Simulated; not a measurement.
# FePt3 (Pm-3m): from the listed cell to zero pressure, part 2 of 2

Aim: the volume at which the pressure of FePt3 (Pm-3m) vanishes.

DFT PBE, scalar-relativistic, plane waves, PAW.

## Step 4: Next volume, run 3

input.yaml reads:

```yaml
crystal:
  lattice:
    - [3.9115762022, 0.0, 0.0]
    - [0.0, 3.9115762022, 0.0]
    - [0.0, 0.0, 3.9115762022]
  atoms:
    - { symbol: Fe, position: [0.0, 0.0, 0.0], spin: 3.68 }
    - { symbol: Pt, position: [0.0, 0.5, 0.5] }
    - { symbol: Pt, position: [0.5, 0.0, 0.5] }
    - { symbol: Pt, position: [0.5, 0.5, 0.0] }
basis:
  ecutwfc: 420
  ecutrho_ratio: 4
kpoints:
  mp_grid: { grid: [10, 10, 10] }
hamiltonian:
  xc: pbe
scf:
  occupations: { method: gaussian, width: 0.05 }
output:
  forces: true
  stress: true
  eigenvalues: true
  populations: true
magnetization:
  spin_polarized: true
```

Launch:

```
> dft run input.yaml --threads 4 --pin off --max-ram 10240MiB --backend cpu --events-out ev --progress --plain --runs-dir out
```

The program printed:

```text
Warning: RAYON_NUM_THREADS=4 ignored (pool sized by the plan → 4); use --threads N
Engine: dft, aarch64-unknown-linux-gnu
Pseudopotentials: kind: paw
Pseudopotential: Fe, paw, valence charge 16, recommended cutoff 420 eV (normal), Fe.paw
Pseudopotential: Pt, paw, valence charge 18, recommended cutoff 420 eV (normal), Pt.paw
Functional definition: PBE
  parameter kappa = 0.804
  parameter beta = 0.06672455060314922
  exchange = pbe_x(kappa = kappa, mu = beta*pi^2/3)
  correlation = pbe_c(beta = beta)
Crystal: 4 atoms, lattice volume = 59.849 Å³
Basis set: ecut = 420 eV, 1189 PW (Γ), exchange–correlation on 54×54×54 points (8 copies of the dense FFT grid, shifted against one another)
Bands: 45, of which v1, the nominal top of the filled ones, is band 35 counted from 1 (34 counted from 0)
Symmetry: 48 space group operations
Space group: Pm-3m (ITA 221), of the structure as read, at distance tolerance 3.9e-5 Å
Magnetic group: BNS 221.92 (UNI 1594), of the structure as read, at distance tolerance 3.9e-5 Å
k-points: 56 of 1000
Non-local potential: Fe, projectors of the file, l = 0: 3, l = 1: 2, l = 2: 3, l = 3: 1
Non-local potential: Pt, projectors of the file, l = 0: 3, l = 1: 2, l = 2: 2, l = 3: 1
PAW form: soft (Blöchl's): semilocal exchange-correlation on the pseudo side does not see the compensation charge
PAW one-centre angular grid: Fe, 590 points (default); XC on 64 Gauss nodes
PAW one-centre angular grid: Pt, 590 points (default); XC on 64 Gauss nodes
Initial density: superposition of atomic densities (chi_scale 0.1, normalization cell)
Starting moments: Σ|m| = 3.68 μB on 1 of 4 sites
Initial wavefunctions: pseudopotential atomic-orbital guess
Functional: x = pbe(κ = 0.804, μ = 0.2195149727645171), c = pbe(β = 0.06672455060314922)
SCF iter   1: F=—  HF=-42051.181303 eV  |F-HF|=—  |Δ(HF+E_count)|=         —  Δρ=6.34e-2 (↑3.91e-2 ↓6.34e-2)  dr2=7.18e0  dr2_m=1.60e-1  M=3.744 μB ∫|m|=3.809 μB  β_m=0.30  ethr=3.10e-3  ⟨swp⟩=5.7  Hψ=16722  notcnv=0  defer=10
Mixer restart at iter 1: flushing history
preconditioner: auto → Kerker (q_TF=auto, 2.800 Å⁻¹)  [metal: Δε(μ)=0.006 eV  Ē_g=8.886 eV  σ=0.050 eV  W_gap=0.07  n_scr=26 (ndim 8)  ℏωp=29.6 eV  f_vac=0.000  D(μ)=6.52/eV (n_scr^D=80)]
spin=Collinear: Kerker preconditioning applied to the charge; magnetization (m = ρ↑ − ρ↓) channel mixes plain (no charge-response kernel on spin).
SCF iter   2: F=—  HF=-42050.663222 eV  |F-HF|=—  |Δ(HF+E_count)|=   5.18e-1  Δρ=4.03e-2 (↑2.15e-2 ↓4.03e-2)  dr2=2.49e0  dr2_m=7.10e-2  M=3.965 μB ∫|m|=4.047 μB  β_m=0.49  ethr=3.10e-3  ⟨swp⟩=2.1  Hψ=6887  notcnv=0  defer=381
SCF iter   3: F=—  HF=-42050.292266 eV  |F-HF|=—  |Δ(HF+E_count)|=   3.71e-1  Δρ=1.09e-2 (↑9.18e-3 ↓1.09e-2)  dr2=1.05e-1  dr2_m=2.53e-2  M=4.203 μB ∫|m|=4.322 μB  β_m=0.56  ethr=3.10e-3  ⟨swp⟩=2.0  Hψ=7713  notcnv=0  defer=378
SCF iter   4: F=—  HF=-42050.312395 eV  |F-HF|=—  |Δ(HF+E_count)|=         —  Δρ=6.94e-3 (↑5.16e-3 ↓6.94e-3)  dr2=1.86e-2  dr2_m=1.14e-2  M=4.332 μB ∫|m|=4.481 μB  β_m=0.56  ethr=1.50e-4  ⟨swp⟩=2.2  Hψ=8539  notcnv=0  defer=375
Mixer restart at iter 4: flushing history
SCF iter   5: F=—  HF=-42050.316687 eV  |F-HF|=—  |Δ(HF+E_count)|=   4.29e-3  Δρ=3.34e-3 (↑3.31e-3 ↓3.34e-3)  dr2=4.59e-3  dr2_m=4.02e-3  M=4.345 μB ∫|m|=4.505 μB  β_m=0.74  ethr=2.66e-5  ⟨swp⟩=2.0  Hψ=8792  notcnv=0  defer=375
SCF iter   6: F=—  HF=-42050.319274 eV  |F-HF|=—  |Δ(HF+E_count)|=   2.59e-3  Δρ=3.18e-3 (↑1.57e-3 ↓3.18e-3)  dr2=8.36e-3  dr2_m=9.64e-4  M=4.381 μB ∫|m|=4.552 μB  β_m=0.68  ethr=6.56e-6  ⟨swp⟩=2.0  Hψ=9274  notcnv=0  defer=375
SCF iter   7: F=—  HF=-42050.319907 eV  |F-HF|=—  |Δ(HF+E_count)|=   6.33e-4  Δρ=7.44e-4 (↑3.34e-4 ↓7.44e-4)  dr2=6.08e-4  dr2_m=9.17e-5  M=4.384 μB ∫|m|=4.561 μB  β_m=0.84  ethr=6.56e-6  ⟨swp⟩=2.0  Hψ=9074  notcnv=0  defer=375
SCF iter   8: F=—  HF=-42050.319835 eV  |F-HF|=—  |Δ(HF+E_count)|=   7.15e-5  Δρ=3.12e-4 (↑8.29e-5 ↓3.12e-4)  dr2=4.58e-5  dr2_m=1.17e-5  M=4.381 μB ∫|m|=4.559 μB  β_m=0.92  ethr=8.68e-7  ⟨swp⟩=1.9  Hψ=6535  notcnv=0  defer=375
SCF iter   9: F=—  HF=-42050.319874 eV  |F-HF|=—  |Δ(HF+E_count)|=   3.83e-5  Δρ=2.01e-4 (↑4.33e-5 ↓2.01e-4)  dr2=2.99e-5  dr2_m=3.96e-6  M=4.381 μB ∫|m|=4.558 μB  β_m=0.96  ethr=6.54e-8  ⟨swp⟩=1.8  Hψ=6129  notcnv=0  defer=368
SCF iter  10: F=—  HF=-42050.319877 eV  |F-HF|=—  |Δ(HF+E_count)|=   2.92e-6  Δρ=3.49e-5 (↑1.03e-5 ↓3.49e-5)  dr2=8.81e-7  dr2_m=1.72e-7  M=4.382 μB ∫|m|=4.559 μB  β_m=0.98  ethr=4.26e-8  ⟨swp⟩=2.0  Hψ=7163  notcnv=0  defer=368
SCF iter  11: F=—  HF=-42050.319877 eV  |F-HF|=—  |Δ(HF+E_count)|=   1.17e-7  Δρ=5.44e-6 (↑3.62e-6 ↓5.44e-6)  dr2=4.25e-8  dr2_m=1.08e-9  M=4.382 μB ∫|m|=4.559 μB  β_m=0.99  ethr=1.26e-9  ⟨swp⟩=1.8  Hψ=5879  notcnv=0  defer=368
SCF iter  12: F=—  HF=-42050.319877 eV  |F-HF|=—  |Δ(HF+E_count)|=   2.52e-9  Δρ=2.87e-6 (↑7.65e-7 ↓2.87e-6)  dr2=9.58e-9  dr2_m=9.12e-10  M=4.382 μB ∫|m|=4.559 μB  β_m=0.99  ethr=6.07e-11  ⟨swp⟩=2.1  Hψ=6321  notcnv=0  defer=368
SCF iter  13: F=-42050.319877 eV  HF=-42050.319877 eV  |F-HF|=4.52e-8  |Δ(HF+E_count)|=   2.21e-9  Δρ=6.83e-6 (↑1.36e-6 ↓6.83e-6)  dr2=4.86e-8  dr2_m=4.69e-9  M=4.382 μB ∫|m|=4.559 μB  ethr=1.37e-11  ⟨swp⟩=6.5  Hψ=15543  notcnv=0
SCF 1 converged in 13 iterations: F = -42050.319877 eV  dr2 = 4.86e-8
SCF converged after 13 iterations
Magnetization: 4.3817 μB (37.1908 up, 32.8092 down)
Absolute magnetization: 4.5596 μB (∫|ρ↑−ρ↓|, with the PAW one-centre terms)
Spin contamination: 0.1058 ħ² per cell (⟨S²⟩ above its minimum at these occupations)
Per-site moments (μB) at R_I (Å): [(3.315693362126937, 1.140934598802711), (0.3744311607690113, 1.140934598802711), (0.3744311607690108, 1.140934598802711), (0.3744311607690099, 1.140934598802711)]
Free energy (F): -42050.319877 eV
Harris-Foulkes:  -42050.319877 eV  (|F-HF|=4.52e-8)
Internal energy: -42050.314714 eV  (E = F + TS)
E sigma→0 (E₀):  -42050.317295 eV
Entropy (-TS):   -0.005163 eV (-1.291 meV/atom)
Fermi energy:    21.285963 eV
--- Per-component energies (eV) ---
  E_band       = -685.952781
  E_kinetic    = 2255.146929
  E_local      = -6753.179374  (includes V_loc(G=0)·N_el)
  E_nonlocal   = 822.560132
  E_hartree    = 2607.542496
  E_xc         = -901.774141
  E_vxc        = -1058.331328  (∫ρ·V_xc dr)
  E_paw        = -29730.260494  (= ΣΔE_a)
  E_vpaw       = -1167.230490  (= ΣTr[D̂ρ^β])
  E_aug_tail   = 0.001560  (compensation charges beyond the density's cutoff)
  E_ewald      = -10350.351824
  E_smearing   = -0.005163  (= −TS)
  E_closure    = -0.000000  (closes the sum)
  Σ components = -42050.319877   (vs F -42050.319877, Δ=0.00e0)
--- Forces (eV/Å), atoms counted from 1 ---
  atom   1  Fe    -0.00000000     0.00000000    -0.00000000
  atom   2  Pt     0.00000000     0.00000000     0.00000000
  atom   3  Pt    -0.00000000    -0.00000000     0.00000000
  atom   4  Pt    -0.00000000    -0.00000000    -0.00000000
  max |Σ_I F_I| component: 4.47e-29 eV/Å
--- Stress (GPa, compression-positive) ---
       -0.056001       0.000000       0.000000
        0.000000      -0.056001       0.000000
       -0.000000       0.000000      -0.056001
  P = ⅓ Tr σ = -0.0560 GPa (-0.560 kbar)
--- Band table (eV; the first three rows and the last of 112) ---
  k-point 0 ↑: bands = ["-77.3642", "-77.3297", "-77.3297", "-68.4341", "-34.4617", "-34.4617", "-34.4617", "-31.7640", "-31.7640", "-31.7640", "-31.5508", "-31.5508", "-31.5508", "-31.4398", "-31.4398", "-31.4398", "11.4176", "14.1964", "14.7453", "14.7453", "14.9853", "14.9853", "14.9853", "17.4795", "17.4795", "17.4795", "18.7777", "18.7777", "20.1746", "20.1746", "20.1746", "20.3949", "20.3949", "21.1720", "21.6420", "21.6420", "21.6420", "22.8242", "22.8242", "22.8242", "29.2813", "29.2813", "30.4649", "31.9109", "31.9109"]
  k-point 1 ↑: bands = ["-77.3635", "-77.3305", "-77.3297", "-68.4341", "-34.4616", "-34.4616", "-34.4616", "-31.7596", "-31.7596", "-31.7566", "-31.5520", "-31.5520", "-31.5511", "-31.4484", "-31.4432", "-31.4432", "11.5462", "14.2793", "14.7851", "14.8414", "15.0324", "15.0589", "15.0589", "17.4135", "17.5313", "17.5313", "18.7173", "18.7941", "19.9035", "19.9035", "20.1672", "20.2616", "20.3700", "21.0598", "21.1419", "21.1419", "21.6424", "22.2044", "23.5386", "23.5386", "29.2264", "29.3941", "30.8178", "31.9797", "31.9797"]
  k-point 2 ↑: bands = ["-77.3613", "-77.3326", "-77.3297", "-68.4341", "-34.4612", "-34.4612", "-34.4612", "-31.7476", "-31.7476", "-31.7352", "-31.5558", "-31.5558", "-31.5519", "-31.4730", "-31.4522", "-31.4522", "11.9228", "14.5070", "14.8898", "15.1145", "15.1695", "15.2782", "15.2782", "17.2267", "17.6855", "17.6855", "18.5472", "18.8402", "19.2051", "19.2051", "19.8816", "20.1490", "20.2801", "20.5102", "20.5102", "20.7594", "20.9043", "21.6432", "24.7384", "24.7384", "28.9881", "29.0775", "31.7783", "31.7783", "32.2442"]
  k-point 55 ↓: bands = ["-77.1166", "-77.1166", "-77.1166", "-64.6539", "-31.6200", "-31.4591", "-31.4591", "-31.4591", "-31.2031", "-31.2031", "-31.1607", "-31.1607", "-31.1607", "-30.7441", "-30.7441", "-30.7441", "14.6185", "14.6461", "14.6461", "14.6461", "17.5350", "17.5350", "17.5350", "18.3807", "18.3807", "18.3807", "19.0971", "19.0971", "20.6332", "20.6332", "20.6332", "20.8537", "21.5006", "21.5006", "21.5006", "22.0450", "22.0450", "22.0450", "22.2898", "22.2898", "26.7133", "26.7133", "26.7133", "28.5003", "36.0087"]
--- Löwdin populations: 4 sites ---
  site symbol       q [e]    m [muB]
     0     Fe     15.3981     3.2663
     1     Pt     17.9704     0.3982
     2     Pt     17.9704     0.3982
     3     Pt     17.9704     0.3982
  spilling = 0.009865 (of n_electrons = 70.000000)
```

Wall time 7.9 s (4 threads of Arm Neoverse V1, shared host); peak memory 0.54 GiB.

In short: volume 14.962 Å³/atom, pressure -0.06 GPa, a metal on this mesh, moments in the atoms' spheres Fe 3.32; Pt 0.37 μB.

## Step 5: The runs together

```tsv
run	functional	volume (Å³/atom)	pressure (GPa)	energy from the first of its functional (meV/atom)	k mesh
1	PBE	14.423	9.04	0.0	10×10×10
2	PBE	15.293	-4.71	-9.6	10×10×10
3	PBE	14.962	-0.06	-14.6	10×10×10
```

## Step 6: Results

The summary covers parts 1 to 2. Changes of volume or cell count from the first structure of part 1.

```
              quantity                                                                      value
                volume                                                             14.962 Å³/atom
              pressure                                                                  -0.06 GPa
     conventional cell  a = 3.912 Å, b = 3.912 Å, c = 3.912 Å, α = 90.00°, β = 90.00°, γ = 90.00°
       gap on the mesh                                                               none (metal)
moments in the spheres                                                        Fe 3.32; Pt 0.37 μB
```

The volume went from 14.42 to 14.96 Å³/atom (+3.7 %), where 0.06 GPa is left. Only the order of the starting moments is followed; others weren't tried in this session. Spin–orbit coupling is left out, though the cell holds Pt; in elements this heavy it can shift levels and gaps by tenths of an eV.
